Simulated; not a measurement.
# CH₆BrSi₂ radical: one molecule under many settings, part 2 of 2

Gaussian basis; the settings change from run to run.

## Step 8: CCSD(T)/def2-mTZVPP

Options: multiplicity 4, atoms shaken by 0.15 Å, relativity set to scalar, correlated electrons set to all, the search for lower states set to full.

Input file in.yaml:

```yaml
crystal:
  periodic: [false, false, false]
  atoms:
    - {symbol: C, position_ang: [-0.840178, 1.325210, -0.758186]}
    - {symbol: Si, position_ang: [-0.370606, -0.451717, -0.746780]}
    - {symbol: Si, position_ang: [0.939530, -1.046155, 0.808563]}
    - {symbol: Br, position_ang: [-2.410026, -1.628793, -0.442590]}
    - {symbol: H, position_ang: [0.251898, 1.863198, -1.050433]}
    - {symbol: H, position_ang: [-0.972698, 1.764838, 0.038436]}
    - {symbol: H, position_ang: [-1.544276, 1.621147, -1.376278]}
    - {symbol: H, position_ang: [1.066201, -2.480059, 0.869278]}
    - {symbol: H, position_ang: [0.850085, -0.563904, 2.336427]}
    - {symbol: H, position_ang: [2.604438, -0.509564, 0.401461]}
basis:
  gaussian: {orbitals: def2-mTZVPP}
magnetization: {spin_polarized: true, initial_magnetization: 3}
hamiltonian: {xc: {name: HF}, pseudopotentials: {relativity: scalar}}
correlation: {method: ccsd_t, electrons: all}
scf: {lower_state_search: full}
```

Run with:

```sh
$ dft run in.yaml --threads 2 --pin off --events-out ev --progress --plain --max-ram 22528MiB --backend cuda --devices 0, --max-vram 18GiB
```

The program printed:

```text
Functional definition: HF
  name "HF"
  cite "Fock, Z. Phys. 61, 126 (1930) doi:10.1007/BF01340294"
  parent pbe
  exchange = exact_x
  correlation = 0
1278 factors; integrals over basis functions are off by at most 1.8e-3 eV
mean field evaluation 1: about -87542.5058 eV, gradient 1.8e1 eV
mean field evaluation 2: about -87542.5071 eV, gradient 1.8e1 eV
mean field evaluation 4: about -87545.0516 eV, gradient 3.0e0 eV
mean field evaluation 8: about -87545.2631 eV, gradient 2.3e-1 eV
mean field evaluation 16: about -87545.6153 eV, gradient 1.5e0 eV
mean field evaluation 32: about -87545.2682 eV, gradient 1.3e-1 eV
mean field evaluation 64: about -87545.3402 eV, gradient 6.2e-1 eV
mean field evaluation 96: about -87545.4873 eV, gradient 9.3e-1 eV
mean field evaluation 128: about -87454.0996 eV, gradient 1.8e2 eV
mean field evaluation 160: about -87545.5506 eV, gradient 7.0e-6 eV
mean field evaluation 192: about -87458.2200 eV, gradient 1.6e2 eV
mean field evaluation 224: about -87545.4922 eV, gradient 5.1e-1 eV
mean field evaluation 256: about -87545.0818 eV, gradient 5.8e0 eV
mean field evaluation 288: about -87545.5384 eV, gradient 2.9e-1 eV
mean field evaluation 320: about -87545.4037 eV, gradient 1.8e-4 eV
mean field evaluation 352: about -87544.5184 eV, gradient 2.1e0 eV
mean field evaluation 384: about -87543.3614 eV, gradient 3.7e0 eV
mean field evaluation 416: about -87544.9173 eV, gradient 1.4e0 eV
mean field evaluation 448: about -87542.3230 eV, gradient 2.4e0 eV
mean field evaluation 480: about -87543.0595 eV, gradient 2.3e-1 eV
mean field evaluation 512: about -87543.6529 eV, gradient 6.6e-1 eV
mean field evaluation 544: about -87543.5974 eV, gradient 4.7e-1 eV
mean field evaluation 576: about -87545.2249 eV, gradient 1.5e0 eV
mean field -87545.65225453 eV, -3217.2433797795 hartree, gradient 2.8e-6 eV, S^2 3.767157; 22 other end points of the search recorded, 0 dependent functions left out
determinant -87545.65225453 eV, -3217.2433797795 hartree, with singles and doubles -87566.21171163 eV, -3217.9989258924 hartree
determinant -87545.55056905 eV, -3217.2396429069 hartree, with singles and doubles -87566.27065299 eV, -3218.0010919474 hartree
determinant -87545.40368010 eV, -3217.2342448378 hartree, with singles and doubles -87565.97941068 eV, -3217.9903889898 hartree
determinant -87545.26760610 eV, -3217.2292442104 hartree, with singles and doubles -87566.34183191 eV, -3218.0037077242 hartree
determinant -87543.81976257 eV, -3217.1760369421 hartree, with singles and doubles -87564.53733390 eV, -3217.9373936457 hartree
determinant -87543.76275560 eV, -3217.1739419747 hartree, with singles and doubles -87564.45097167 eV, -3217.9342198923 hartree
determinant -87543.60229792 eV, -3217.1680452637 hartree, with singles and doubles -87564.11864551 eV, -3217.9220071310 hartree
determinant -87543.05703345 eV, -3217.1480071640 hartree, with singles and doubles -87563.94316389 eV, -3217.9155583007 hartree
determinant -87542.74236741 eV, -3217.1364434005 hartree, with singles and doubles -87563.69711999 eV, -3217.9065163541 hartree
determinant -87545.65225453 eV, -3217.2433797795 hartree, with singles and doubles -87566.26857282 eV, -3218.0010155026 hartree
determinant -87545.55056905 eV, -3217.2396429069 hartree, with singles and doubles -87566.31982252 eV, -3218.0028988942 hartree
determinant -87545.40368010 eV, -3217.2342448378 hartree, with singles and doubles -87565.98819263 eV, -3217.9907117207 hartree
determinant -87545.26760610 eV, -3217.2292442104 hartree, with singles and doubles -87566.34624336 eV, -3218.0038698422 hartree
reference -87545.26760610 eV, -3217.2292442104 hartree; 39, 36 occupied and 100, 103 virtual orbitals, 1278 factors
second order -19.84228620 eV of doubles, -0.00000000 eV of singles
cycle   1  -20.26178137 eV  change   -8.8e-1 eV  update   1.1e-1
cycle   2  -20.99060217 eV  change   -7.3e-1 eV  update   4.6e-2
cycle   3  -21.06992920 eV  change   -7.9e-2 eV  update   2.6e-2
cycle   4  -21.06461904 eV  change    5.3e-3 eV  update   1.4e-2
cycle   5  -21.07422581 eV  change   -9.6e-3 eV  update   8.0e-3
cycle   6  -21.07470813 eV  change   -4.8e-4 eV  update   5.5e-3
cycle   7  -21.07672672 eV  change   -2.0e-3 eV  update   4.0e-3
cycle   8  -21.07886378 eV  change   -2.1e-3 eV  update   2.5e-3
cycle   9  -21.07759490 eV  change    1.3e-3 eV  update   1.5e-3
cycle  10  -21.07815794 eV  change   -5.6e-4 eV  update   1.0e-3
cycle  11  -21.07828517 eV  change   -1.3e-4 eV  update   8.6e-4
cycle  12  -21.07872482 eV  change   -4.4e-4 eV  update   6.8e-4
cycle  13  -21.07877905 eV  change   -5.4e-5 eV  update   4.8e-4
cycle  14  -21.07862671 eV  change    1.5e-4 eV  update   2.6e-4
cycle  15  -21.07870623 eV  change   -8.0e-5 eV  update   1.6e-4
cycle  16  -21.07864625 eV  change    6.0e-5 eV  update   1.0e-4
cycle  17  -21.07864219 eV  change    4.1e-6 eV  update   7.1e-5
perturbative correction -0.77575307 eV, -0.0285083996 hartree
WARN: these amplitudes may be one of several solutions (largest doubles amplitude 0.11, level shift 1.01 eV)
Total energy: -87567.12200136 eV, -3218.0323784229 hartree
Relativity: scalar
```

It took 1.8 min on 1 × H100 (card shared with other runs) with 2 threads of AMD EPYC 7R13, shared host; peak host memory 3 GiB.

⟨S²⟩ 3.801, T1 0.016. The log holds a warning on this run.

## Step 9: RPBE/def2-SVPD

Options: D3(BJ) dispersion.

Input file in.yaml:

```yaml
crystal:
  periodic: [false, false, false]
  atoms:
    - {symbol: C, position_ang: [-0.702038, 1.408953, -0.821042]}
    - {symbol: Si, position_ang: [-0.398985, -0.438169, -0.741539]}
    - {symbol: Si, position_ang: [1.186140, -1.117643, 0.836224]}
    - {symbol: Br, position_ang: [-2.335765, -1.453222, -0.257093]}
    - {symbol: H, position_ang: [0.231788, 1.928212, -1.051613]}
    - {symbol: H, position_ang: [-1.079998, 1.775432, 0.137510]}
    - {symbol: H, position_ang: [-1.434333, 1.646405, -1.595087]}
    - {symbol: H, position_ang: [1.307399, -2.596808, 0.788100]}
    - {symbol: H, position_ang: [0.810951, -0.699970, 2.216418]}
    - {symbol: H, position_ang: [2.498041, -0.504391, 0.490923]}
basis:
  gaussian: {orbitals: def2-SVPD}
magnetization: {spin_polarized: true, initial_magnetization: 1}
hamiltonian: {xc: {name: RPBE}, dispersion: d3bj}
```

Run with:

```sh
$ dft run in.yaml --threads 2 --pin off --events-out ev --progress --plain --max-ram 22528MiB --backend cpu
```

The program printed:

```text
Functional definition: RPBE
  name "RPBE"
  cite "Hammer, Hansen & Nørskov, Phys. Rev. B 59, 7413 (1999) doi:10.1103/PhysRevB.59.7413"
  cite "Perdew, Burke & Ernzerhof, Phys. Rev. Lett. 77, 3865 (1996) doi:10.1103/PhysRevLett.77.3865"
  parameter kappa = 0.804
  parameter beta = 0.06672455060314922
  exchange = rpbe_x(kappa = kappa, mu = beta*pi^2/3)
  correlation = pbe_c(beta = beta)
1448 factors; their error is unknown
mean field evaluation 1: about -86910.2353 eV, gradient 3.7e1 eV
mean field evaluation 2: about -86897.4071 eV, gradient 5.5e1 eV
mean field evaluation 4: about -86917.0456 eV, gradient 4.2e0 eV
mean field evaluation 8: about -86917.1124 eV, gradient 1.1e-1 eV
mean field evaluation 16: about -86917.1125 eV, gradient 5.0e-5 eV
mean field -86917.11247593 eV, -3194.1449689555 hartree, gradient 5.0e-5 eV, S^2 0.752925; 0 other end points of the search recorded, 0 dependent functions left out
reference -86917.11253437 eV, -3194.1449711034 hartree; 38, 37 occupied and 119, 120 virtual orbitals, 1448 factors
Total energy: -86918.90471404 eV, -3194.2108324914 hartree
```

It took 3.5 s on 2 threads of AMD EPYC 7R13, shared host.

⟨S²⟩ 0.753.

## Step 10: revPBE0/cc-pVTZ

Options: D3(BJ) with three-body dispersion.

Edit in.yaml of step 9 so:

```diff
@@ -14,4 +14,5 @@
 basis:
-  gaussian: {orbitals: def2-SVPD}
+  gaussian: {orbitals: cc-pVTZ}
 magnetization: {spin_polarized: true, initial_magnetization: 1}
-hamiltonian: {xc: {name: RPBE}, dispersion: d3bj}
+hamiltonian: {xc: {name: revPBE0}, dispersion: d3bjatm}
+output: {forces: true}
```

Same command.

The program printed:

```text
Functional definition: revPBE0
  name "revPBE0"
  cite "Zhang & Yang, Phys. Rev. Lett. 80, 890 (1998) doi:10.1103/PhysRevLett.80.890"
  cite "Adamo & Barone, J. Chem. Phys. 110, 6158 (1999) doi:10.1063/1.478522"
  cite "Perdew, Burke & Ernzerhof, Phys. Rev. Lett. 77, 3865 (1996) doi:10.1103/PhysRevLett.77.3865"
  parameter a = 0.25
  parameter kappa = 1.245
  parameter beta = 0.06672455060314922
  exchange = (1 - a)*pbe_x(kappa = kappa, mu = beta*pi^2/3) + a*exact_x
  correlation = pbe_c(beta = beta)
1514 factors; their error is unknown
mean field evaluation 1: about -86925.7475 eV, gradient 3.3e1 eV
mean field evaluation 2: about -86923.3551 eV, gradient 3.7e1 eV
mean field evaluation 4: about -86930.7993 eV, gradient 1.6e0 eV
mean field evaluation 8: about -86930.8135 eV, gradient 1.6e-1 eV
mean field evaluation 16: about -86931.0962 eV, gradient 4.0e-4 eV
mean field -86931.09616730 eV, -3194.6588601349 hartree, gradient 1.2e-5 eV, S^2 0.754093; 0 other end points of the search recorded, 0 dependent functions left out
the calculation of the forces begins
reference -86931.09620939 eV, -3194.6588616818 hartree; 38, 37 occupied and 187, 188 virtual orbitals, 1514 factors
Total energy: -86931.66668130 eV, -3194.6798261376 hartree
Atom 0 at    -0.702038     1.408953    -0.821042 Å, force    -0.027828     0.192332    -0.011036 eV/Å
Atom 1 at    -0.398985    -0.438169    -0.741539 Å, force     0.094185    -0.091392    -0.075461 eV/Å
Atom 2 at     1.186140    -1.117643     0.836224 Å, force     0.018011    -0.006005     0.014760 eV/Å
Atom 3 at    -2.335765    -1.453222    -0.257093 Å, force    -0.124324    -0.062474     0.031280 eV/Å
Atom 4 at     0.231788     1.928212    -1.051613 Å, force    -0.011249    -0.004182     0.005731 eV/Å
Atom 5 at    -1.079998     1.775432     0.137510 Å, force     0.006393    -0.009854    -0.012988 eV/Å
Atom 6 at    -1.434333     1.646405    -1.595087 Å, force     0.008141    -0.004122     0.011803 eV/Å
Atom 7 at     1.307399    -2.596808     0.788100 Å, force     0.003944    -0.059054    -0.000947 eV/Å
Atom 8 at     0.810951    -0.699970     2.216418 Å, force    -0.019944     0.017860     0.051595 eV/Å
Atom 9 at     2.498041    -0.504391     0.490923 Å, force     0.052672     0.026890    -0.014737 eV/Å
Dipole moment:     0.211300     0.323271    -0.043022 e Å
```

It took 11 s on 2 threads of AMD EPYC 7R13, shared host; peak memory 0.98 GiB.

Largest force 0.195 eV/Å, dipole 1.87 D, ⟨S²⟩ 0.754.

## Step 11: The runs in one table

```csv
level,charge,multiplicity,geometry,functions,energy (eV),time
HSE06/aug-pcseg-2,0,4,scaled,343,-86912.556,8 s
r2SCAN0/def2-mTZVPP,-1,1,relaxed,139,-86935.585,7.5 s
PBE0/6-31G*,0,2,relaxed,100,-86911.764,4.2 s
PBE-QIDH/ANO-RCC-VTZP,0,2,relaxed,225,-87814.356,39 s
CCSD(T)/pcseg-2,0,2,relaxed,225,-87576.335,6 s
CCSD/x2c-TZVPPall,1,1,relaxed,247,-87767.775,11 s
CCSD(T)/def2-mTZVPP,0,4,shaken,139,-87567.122,1.8 min
RPBE/def2-SVPD,0,2,relaxed,157,-86918.905,3.5 s
revPBE0/cc-pVTZ,0,2,relaxed,225,-86931.667,11 s
```

## Step 12: Results

The summary covers parts 1 to 2.

| quantity | value |
| --- | --- |
| runs | 9 |
| quickest | RPBE/def2-SVPD, 3.5 s |
| slowest | CCSD(T)/def2-mTZVPP, 1.8 min |
| spread of total energies, same state and geometry | 902.6 eV |
| dipole, same state and geometry | 1.87 to 2.18 D |

What this shows: CCSD(T)/def2-mTZVPP took 31 times as long as RPBE/def2-SVPD. The jobs differ in tasks and options as well as level. Total energies at one charge and spin differ by 903 eV between levels, so only differences within one level mean anything. Some of these runs are scalar-relativistic and others not, which shifts the totals of all-electron atoms past neon by several eV an atom and more; core potentials, where a basis has them, take the core out of the total altogether. At the PBE0-D4/def2-TZVP geometry and in the same state, the sound runs without point charges leave forces up to 0.23 eV/Å (PBE0/6-31G*). At that geometry and state the dipole changes by 17 % between the lowest and highest value.
